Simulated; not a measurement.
**Sb: one atom moved over a plane**

Aim: for Sb, map the energy of atom 1 (Sb) over a plane.

Computed with an electronic-structure code (DFT PBE, scalar-relativistic, plane waves, PAW, unless a step's input says otherwise).

## 1. The starting structure

The structure is trigonal, space group R-3m (No. 166). Conventional cell: a = 4.301 Å, b = 4.301 Å, c = 11.232 Å, α = 90.00°, β = 90.00°, γ = 120.00°. Sb (site symmetry 3m) is surrounded by 3 Sb at 2.90 Å.

As a file:

```xyz
2
Lattice="2.1506 1.2416 3.7440 -2.1506 1.2416 3.7440 0.0000 -2.4833 3.7440" Properties=species:S:1:pos:R:3 pbc="T T T"
Sb    0.0000    0.0000    2.6242
Sb    0.0000    0.0000    8.6078
```

No relaxation comes first: the listed cell is the starting point.

## 2. Zero of energy

The reference gives a free energy of -12968.9477 eV, pressure 3.10 GPa, largest force 0.219 eV/Å and gap on the mesh none (metal). It was computed beforehand with the settings of the runs below.

## 3. The scan: one atom moved over a plane

Atom 1 (Sb) is moved by p along (0.000, 1.000, 0.000) and q along (0.000, 0.000, 1.000) (Å), all else fixed; its images in the other cells move with it. Points alike by symmetry are run once.

## 4. At p = -0.600, q = -0.600

Input file input.yaml:

```yaml
crystal:
  lattice:
    - [2.150600332, 1.2416496806, 3.744]
    - [-2.150600332, 1.2416496806, 3.744]
    - [0.0, -2.4832993611, 3.744]
  atoms:
    - { symbol: Sb, position: [0.0996831821, 0.0996831821, 0.3412972256] }
    - { symbol: Sb, position: [0.76636, 0.76636, 0.76636] }
basis:
  ecutwfc: 420
kpoints:
  mp_grid: { grid: [12, 12, 12] }
hamiltonian:
  xc: pbe
scf:
  occupations: { method: gaussian, width: 0.15 }
output:
  forces: true
  stress: true
  eigenvalues: true
```

On the command line:

```sh
dft run input.yaml --threads 1 --pin off --max-ram 2560MiB --backend cpu --events-out ev --progress --plain --runs-dir out
```

Log, cut to the lines that bear on the results:

```text
Warning: RAYON_NUM_THREADS=1 ignored (pool sized by the plan → 1); use --threads N
[...]
Pseudopotentials: kind: paw
Pseudopotential: Sb, paw, valence charge 15, recommended cutoff 420 eV (normal), Sb.paw
Functional definition: PBE
[...]
Crystal: 2 atoms, lattice volume = 59.985 Å³
Basis set: ecut = 420 eV, 1171 PW (Γ), exchange–correlation on 64×64×64 points (8 copies of the dense FFT grid, shifted against one another)
Bands: 19, of which v1, the nominal top of the filled ones, is band 15 counted from 1 (14 counted from 0)
Symmetry: 4 space group operations
Space group: C2/m (ITA 12), of the structure as read, at distance tolerance 3.9e-5 Å
k-points: 476 of 1728
[...]
SCF converged after 7 iterations
Free energy (F): -12964.266049 eV
[...]
E sigma→0 (E₀):  -12964.262013 eV
Entropy (-TS):   -0.008071 eV (-4.036 meV/atom)
Fermi energy:    9.710019 eV
[...]
--- Forces (eV/Å), atoms counted from 1 ---
  atom   1  Sb     0.00000000    15.39030966     8.76577078
  atom   2  Sb     0.00000000   -15.39030966    -8.76577078
[...]
--- Stress (GPa, compression-positive) ---
        5.759127       0.000000       0.000000
        0.000000      85.804832      37.319334
        0.000000      37.319329      20.417000
  P = ⅓ Tr σ = 37.3270 GPa (373.270 kbar)
--- Band table (eV; the first three rows and the last of 476) ---
  k-point 0: bands = ["-21.0257", "-20.1396", "-20.1373", "-19.6488", "-19.5465", "-19.4764", "-19.3935", "-19.2602", "-19.2536", "-18.9037", "-3.8435", "6.0540", "6.5803", "9.2616", "9.3482", "9.7216", "9.8715", "14.8251", "15.8485"]
[...]
```

It took 25 s on 1 thread of Arm Neoverse V2, shared host; peak memory 0.64 GiB.

## 5. Point p = -0.600, q = 0.000

input.yaml: that of step 4 with these lines changed.

```diff
@@ -6,3 +6,3 @@
   atoms:
-    - { symbol: Sb, position: [0.0996831821, 0.0996831821, 0.3412972256] }
+    - { symbol: Sb, position: [0.1531019855, 0.1531019855, 0.394716029] }
     - { symbol: Sb, position: [0.76636, 0.76636, 0.76636] }
```

On the command line:

```sh
dft run input.yaml --threads 1 --pin off --max-ram 2560MiB --backend cpu --events-out ev --progress --plain --runs-dir out
```

Log, cut to the lines that bear on the results:

```text
[...]
SCF converged after 6 iterations
Free energy (F): -12967.957900 eV
[...]
E sigma→0 (E₀):  -12967.956550 eV
Entropy (-TS):   -0.002700 eV (-1.350 meV/atom)
Fermi energy:    10.068400 eV
[...]
--- Forces (eV/Å), atoms counted from 1 ---
  atom   1  Sb     0.00000000     4.46863620     3.14795570
  atom   2  Sb     0.00000000    -4.46863620    -3.14795570
[...]
--- Stress (GPa, compression-positive) ---
        2.146126       0.000000       0.000000
        0.000000      22.178241      15.856818
        0.000000      15.856816      12.365222
  P = ⅓ Tr σ = 12.2299 GPa (122.299 kbar)
--- Band table (eV; the first three rows and the last of 476) ---
  k-point 0: bands = ["-19.7122", "-19.3845", "-19.3787", "-19.3029", "-19.2209", "-19.1872", "-19.1062", "-19.0857", "-19.0815", "-18.9034", "-3.0115", "5.6293", "7.1670", "8.7714", "9.1431", "11.0543", "11.1221", "14.5555", "14.9624"]
[...]
```

It took 24 s on 1 thread of Arm Neoverse V2, shared host; peak memory 0.64 GiB.

## 6. p = -0.600, q = 0.600

input.yaml: that of step 5 with these lines changed.

```diff
@@ -6,3 +6,3 @@
   atoms:
-    - { symbol: Sb, position: [0.1531019855, 0.1531019855, 0.394716029] }
+    - { symbol: Sb, position: [0.2065207889, 0.2065207889, 0.4481348325] }
     - { symbol: Sb, position: [0.76636, 0.76636, 0.76636] }
@@ -20 +20,5 @@
   eigenvalues: true
+  write_density: true
+  write_potential: true
+  elf: true
+  volumetric_format: npy
```

On the command line:

```sh
dft run input.yaml --threads 1 --pin off --max-ram 2560MiB --backend cpu --events-out ev --progress --plain --runs-dir out
```

Log, cut to the lines that bear on the results:

```text
[...]
SCF converged after 7 iterations
Free energy (F): -12968.603567 eV
[...]
E sigma→0 (E₀):  -12968.600871 eV
Entropy (-TS):   -0.005394 eV (-2.697 meV/atom)
Fermi energy:    9.974965 eV
[...]
--- Forces (eV/Å), atoms counted from 1 ---
  atom   1  Sb     0.00000000     1.64987948    -0.63541335
  atom   2  Sb     0.00000000    -1.64987948     0.63541335
[...]
--- Stress (GPa, compression-positive) ---
        7.185970       0.000000       0.000000
        0.000000       6.539591      -0.064531
        0.000000      -0.064531       6.072218
  P = ⅓ Tr σ = 6.5993 GPa (65.993 kbar)
--- Band table (eV; the first three rows and the last of 476) ---
  k-point 0: bands = ["-19.3665", "-19.3344", "-19.2617", "-19.2453", "-19.1585", "-19.1172", "-19.0949", "-19.0927", "-19.0285", "-19.0119", "-2.7933", "5.5856", "7.4659", "8.0305", "9.3803", "11.3463", "12.5893", "12.7346", "15.3462"]
[...]
```

It took 36 s on 1 thread of Arm Neoverse V2, shared host; peak memory 0.63 GiB.

The maps below are laid out on this run's own conventional cell (a, b, c = 7.450, 4.301, 4.493 Å).

Density in a lattice plane of the grid's cell (edges 7.45 and 4.49 Å, at 0.000 of the third edge), which holds Sb.

Values in e/Å³, 8 rows by 12 columns:
```
 0.03  0.08  0.35  1.79  1.65  0.36  0.13  0.20  0.46  0.47  0.19  0.06
 0.06  0.24  2.96 17.07  2.69  0.28  0.09  0.10  0.15  0.13  0.07  0.04
 0.15  0.61  7.98  8.62  0.66  0.13  0.05  0.05  0.06  0.06  0.05  0.07
 0.31  0.65  1.36  0.60  0.17  0.05  0.03  0.03  0.04  0.07  0.14  0.22
 0.39  0.32  0.26  0.13  0.06  0.03  0.02  0.03  0.08  0.27  0.70  0.68
 0.27  0.11  0.07  0.06  0.05  0.05  0.04  0.06  0.26  1.96  8.20  1.36
 0.11  0.04  0.04  0.08  0.11  0.10  0.07  0.15  0.81 13.20 11.87  0.64
 0.04  0.04  0.09  0.24  0.35  0.22  0.12  0.23  1.22  4.73  1.03  0.18
```
Columns run along the first of these edges and rows up along the second, over one cell in 12 and 8 even steps from the bottom left corner. Atoms in the plane (fractional): Sb at (0.79, 0.14), Sb at (0.23, 0.70).

ELF in the same plane.

Ten even steps from ' ' (0.00) to '@' (0.66):
```
    ::++**++======++****==++##**++====++++**--..
  ::++**++--....--++####====++++++++++++==::..  
::++**++::      --**%%**--::--==++++==--....    
==**++--      ..++%%@@==....::::::::....    ..::
####++--    ::++%%@@**::      ..........::--==++
@@##++====++**%%@@**::            ..--++######%%
@@%%##****##%%##==..          ..::**%%%%##****##
%%%%####****==::..          ..--%%@@##++======**
##**==--::............    ..--%%@@##==..  ..==++
**--....  ....::::::::....::**@@##==      ..==**
--..    ..::--==++++==--::==%%##++..      ==++**
..    ..--++**++++++**++==++%%**==::..::==++**==
```
Columns run along the first of these edges and rows up along the second, over one cell in 24 and 12 even steps from the bottom left corner. Atoms in the plane (fractional): Sb at (0.79, 0.14), Sb at (0.23, 0.70).

Both are smooth fields of the valence electrons: close to the nuclei they are not physical.

The highest ELF values outside the cores: 0.69 beside Sb, off the lines to its neighbours, 1.3 Å from Sb; 0.66 on the Sb–Sb line, 1.4 Å from Sb.

## 7. At p = 0.000, q = -0.600

input.yaml: that of step 6 with these lines changed.

```diff
@@ -6,3 +6,3 @@
   atoms:
-    - { symbol: Sb, position: [0.2065207889, 0.2065207889, 0.4481348325] }
+    - { symbol: Sb, position: [0.1802211966, 0.1802211966, 0.1802211966] }
     - { symbol: Sb, position: [0.76636, 0.76636, 0.76636] }
@@ -20,5 +20 @@
   eigenvalues: true
-  write_density: true
-  write_potential: true
-  elf: true
-  volumetric_format: npy
```

On the command line:

```sh
dft run input.yaml --threads 1 --pin off --max-ram 2560MiB --backend cpu --events-out ev --progress --plain --runs-dir out
```

Log, cut to the lines that bear on the results:

```text
Warning: RAYON_NUM_THREADS=1 ignored (pool sized by the plan → 1); use --threads N
[...]
[... 3 set-up lines as earlier in the session ...]
[...]
Crystal: 2 atoms, lattice volume = 59.985 Å³
Basis set: ecut = 420 eV, 1171 PW (Γ), exchange–correlation on 64×64×64 points (8 copies of the dense FFT grid, shifted against one another)
[...]
--- Stress (GPa, compression-positive) ---
       19.639289       0.000000      -0.000000
        0.000000      19.639289      -0.000000
       -0.000000      -0.000000       6.631149
  P = ⅓ Tr σ = 15.3032 GPa (153.032 kbar)
--- Band table (eV; the first three rows and the last of 189) ---
  k-point 0: bands = ["-19.5637", "-19.5637", "-19.4233", "-19.4233", "-19.2503", "-19.2272", "-19.1655", "-19.1655", "-19.1041", "-19.1041", "-3.3212", "5.9925", "7.4631", "7.4631", "9.6899", "10.0813", "12.2439", "12.2439", "16.0713"]
[...]
```

Run time: 11 s. Hardware: 1 thread of Arm Neoverse V2, shared host; peak memory 0.43 GiB.

## 8. p = 0.000, q = 0.600

input.yaml: that of step 7 with these lines changed.

```diff
@@ -6,3 +6,3 @@
   atoms:
-    - { symbol: Sb, position: [0.1802211966, 0.1802211966, 0.1802211966] }
+    - { symbol: Sb, position: [0.2870588034, 0.2870588034, 0.2870588034] }
     - { symbol: Sb, position: [0.76636, 0.76636, 0.76636] }
```

On the command line:

```sh
dft run input.yaml --threads 1 --pin off --max-ram 2560MiB --backend cpu --events-out ev --progress --plain --runs-dir out
```

Log, cut to the lines that bear on the results:

```text
[...]
SCF converged after 6 iterations
Free energy (F): -12968.937234 eV
[...]
E sigma→0 (E₀):  -12968.934387 eV
Entropy (-TS):   -0.005693 eV (-2.847 meV/atom)
Fermi energy:    10.058728 eV
[...]
--- Forces (eV/Å), atoms counted from 1 ---
  atom   1  Sb    -0.00000000     0.00000000     0.30355107
  atom   2  Sb     0.00000000    -0.00000000    -0.30355107
[...]
--- Stress (GPa, compression-positive) ---
        1.763938      -0.000000      -0.000000
        0.000000       1.763938      -0.000000
       -0.000000      -0.000000       0.736355
  P = ⅓ Tr σ = 1.4214 GPa (14.214 kbar)
--- Band table (eV; the first three rows and the last of 189) ---
  k-point 0: bands = ["-19.2725", "-19.2725", "-19.1882", "-19.1882", "-19.1821", "-19.0890", "-19.0890", "-19.0858", "-19.0116", "-19.0116", "-2.4951", "5.3389", "7.9345", "8.4875", "8.4875", "12.7999", "13.0093", "13.0093", "14.9306"]
[...]
```

It took 9 s on 1 thread of Arm Neoverse V2, shared host; peak memory 0.43 GiB.

## 9. Point p = 0.600, q = -0.600

input.yaml: that of step 8 with these lines changed.

```diff
@@ -6,3 +6,3 @@
   atoms:
-    - { symbol: Sb, position: [0.2870588034, 0.2870588034, 0.2870588034] }
+    - { symbol: Sb, position: [0.2607592111, 0.2607592111, 0.0191451675] }
     - { symbol: Sb, position: [0.76636, 0.76636, 0.76636] }
```

On the command line:

```sh
dft run input.yaml --threads 1 --pin off --max-ram 2560MiB --backend cpu --events-out ev --progress --plain --runs-dir out
```

Log, cut to the lines that bear on the results:

```text
Warning: RAYON_NUM_THREADS=1 ignored (pool sized by the plan → 1); use --threads N
[...]
[... 3 set-up lines as earlier in the session ...]
[...]
Crystal: 2 atoms, lattice volume = 59.985 Å³
Basis set: ecut = 420 eV, 1171 PW (Γ), exchange–correlation on 64×64×64 points (8 copies of the dense FFT grid, shifted against one another)
[...]
--- Stress (GPa, compression-positive) ---
       53.675728       0.000000       0.000000
        0.000000       5.685151      -7.544187
        0.000000      -7.544188       9.680266
  P = ⅓ Tr σ = 23.0137 GPa (230.137 kbar)
--- Band table (eV; the first three rows and the last of 476) ---
  k-point 0: bands = ["-19.9456", "-19.8617", "-19.7485", "-19.5636", "-19.4359", "-19.3811", "-19.3379", "-19.3090", "-19.2981", "-19.2302", "-3.6381", "5.9581", "6.1016", "9.3449", "9.6476", "9.6695", "10.3004", "14.5050", "15.0452"]
[...]
```

It took 27 s on 1 thread of Arm Neoverse V2, shared host; peak memory 0.65 GiB.

## 10. Point p = 0.600, q = 0.000

input.yaml: that of step 9 with these lines changed.

```diff
@@ -6,3 +6,3 @@
   atoms:
-    - { symbol: Sb, position: [0.2607592111, 0.2607592111, 0.0191451675] }
+    - { symbol: Sb, position: [0.3141780145, 0.3141780145, 0.072563971] }
     - { symbol: Sb, position: [0.76636, 0.76636, 0.76636] }
```

On the command line:

```sh
dft run input.yaml --threads 1 --pin off --max-ram 2560MiB --backend cpu --events-out ev --progress --plain --runs-dir out
```

Log, cut to the lines that bear on the results:

```text
[...]
SCF converged after 7 iterations
Free energy (F): -12968.462181 eV
[...]
E sigma→0 (E₀):  -12968.459912 eV
Entropy (-TS):   -0.004538 eV (-2.269 meV/atom)
Fermi energy:    10.015492 eV
[...]
--- Forces (eV/Å), atoms counted from 1 ---
  atom   1  Sb     0.00000000    -1.77269226     1.47632413
  atom   2  Sb     0.00000000     1.77269226    -1.47632413
[...]
--- Stress (GPa, compression-positive) ---
       11.604429       0.000000       0.000000
        0.000000       5.334820      -2.257045
        0.000000      -2.257047       7.614816
  P = ⅓ Tr σ = 8.1847 GPa (81.847 kbar)
--- Band table (eV; the first three rows and the last of 476) ---
  k-point 0: bands = ["-19.4258", "-19.3468", "-19.2854", "-19.2738", "-19.1726", "-19.1324", "-19.1056", "-19.0928", "-19.0446", "-19.0043", "-2.8845", "5.6446", "7.6715", "7.6945", "9.5012", "11.1356", "12.0778", "13.1343", "15.4208"]
[...]
```

Wall time 23 s (1 thread of Arm Neoverse V2, shared host); peak memory 0.64 GiB.

## 11. Point p = 0.600, q = 0.600

input.yaml: that of step 10 with these lines changed.

```diff
@@ -6,3 +6,3 @@
   atoms:
-    - { symbol: Sb, position: [0.3141780145, 0.3141780145, 0.072563971] }
+    - { symbol: Sb, position: [0.3675968179, 0.3675968179, 0.1259827744] }
     - { symbol: Sb, position: [0.76636, 0.76636, 0.76636] }
```

On the command line:

```sh
dft run input.yaml --threads 1 --pin off --max-ram 2560MiB --backend cpu --events-out ev --progress --plain --runs-dir out
```

Log, cut to the lines that bear on the results:

```text
[...]
SCF converged after 7 iterations
Free energy (F): -12968.304939 eV
[...]
E sigma→0 (E₀):  -12968.302949 eV
Entropy (-TS):   -0.003980 eV (-1.990 meV/atom)
Fermi energy:    9.985665 eV
[...]
--- Forces (eV/Å), atoms counted from 1 ---
  atom   1  Sb     0.00000000    -3.19763133    -2.03718751
  atom   2  Sb     0.00000000     3.19763133     2.03718751
[...]
--- Stress (GPa, compression-positive) ---
        2.209657       0.000000       0.000000
        0.000000      15.851156      11.087771
        0.000000      11.087772       8.984425
  P = ⅓ Tr σ = 9.0151 GPa (90.151 kbar)
--- Band table (eV; the first three rows and the last of 476) ---
  k-point 0: bands = ["-19.5633", "-19.3139", "-19.3077", "-19.2849", "-19.2014", "-19.1546", "-19.0882", "-19.0822", "-19.0799", "-18.9373", "-2.8767", "5.5739", "7.1760", "8.8556", "8.9815", "11.3267", "11.4638", "14.2415", "14.7956"]
[...]
```

It took 24 s on 1 thread of Arm Neoverse V2, shared host; peak memory 0.65 GiB.

(Part 1 of 3 ends here.)
